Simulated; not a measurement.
The system is LiCuAuO2.

```
Au Cu O Li
1.0
     1.63720    0.94524    6.41882
    -1.63720    0.94524    6.41882
     0.00000   -1.89048    6.41882
Au Cu O Li
1 1 2 1
Direct
  0.99179 0.99179 0.99179
  0.51580 0.51580 0.51580
  0.10092 0.10092 0.10092
  0.88422 0.88422 0.88422
  0.75726 0.75726 0.75726
```

The cell comes from a database or a generator and needn't be the stable form of this composition.

```yaml
Program: an electronic-structure code
Task: relaxation of cell and atoms
Functional: PBE
Dispersion: D3(BJ)
Potentials_or_basis: built-in PAW
Cutoff: "420 eV (not typed: the program's choice for these potentials)"
k_mesh: 9 × 9 × 9
Occupations: fermi-dirac, width 0.05 eV
Spin: no spin polarisation
```

At the start: volume 11.92 Å³/atom.

Problem. Where does the relaxation end?

Solution. It ends after 10 steps and the volume is 11.48 Å³/atom (-3.7 %); space group R3m (No. 160, to 0.05 Å).

The path:
| step | energy change (eV) | largest force (eV/Å) | volume (Å³) |
| --- | --- | --- | --- |
| 1 | 0.0000 | 0.3343 | 59.60 |
| 2 | -0.0452 | 0.1686 | 57.98 |
| 3 | -0.0569 | 0.1320 | 57.04 |
| 4 | -0.0610 | 0.0588 | 57.15 |
| 5 | -0.0617 | 0.0271 | 57.30 |
| 6 | -0.0617 | 0.0219 | 57.46 |
| 7 | -0.0617 | 0.0013 | 57.49 |
| 8 | -0.0563 | 0.0019 | 57.49 |
| 9 | -0.0566 | 0.0039 | 57.40 |
| 10 | -0.0564 | 0.0039 | 57.40 |

Final structure:
```yaml
crystal:
  lattice:
    - [1.61763, 0.93394, 6.33268]
    - [-1.61763, 0.93394, 6.33268]
    - [0.00000, -1.86788, 6.33268]
  atoms:
    - { symbol: Au, position: [0.99067, 0.99067, 0.99067] }
    - { symbol: Cu, position: [0.51914, 0.51914, 0.51914] }
    - { symbol: O, position: [0.09829, 0.09829, 0.09829] }
    - { symbol: O, position: [0.88252, 0.88252, 0.88252] }
    - { symbol: Li, position: [0.75938, 0.75938, 0.75938] }
```

Caveat: the plane-wave basis is chosen anew once the cell has moved, so the energies of steps on either side of that aren't comparable; the pressure holds a Pulay correction of +0.5 GPa for the finite cutoff; an odd number of electrons without spin polarisation forces a metal; a magnetic or distorted state may lie lower; the run has no spin polarisation; pairwise dispersion overbinds metals, which lowers pressure and volume.

Time and hardware: the PBE+D3(BJ) cell relaxation behind this (5 atoms in its input) took 1.8 min (wall time) on 2 threads of AMD EPYC 7R43 (Zen 3), with a peak memory of 0.56 GiB. Launch command: `dft run input.yaml --threads 2 --pin off --max-ram 5632MiB --backend cpu --events-out ev --progress --plain --runs-dir out`. The host was shared, and the program was a development build.
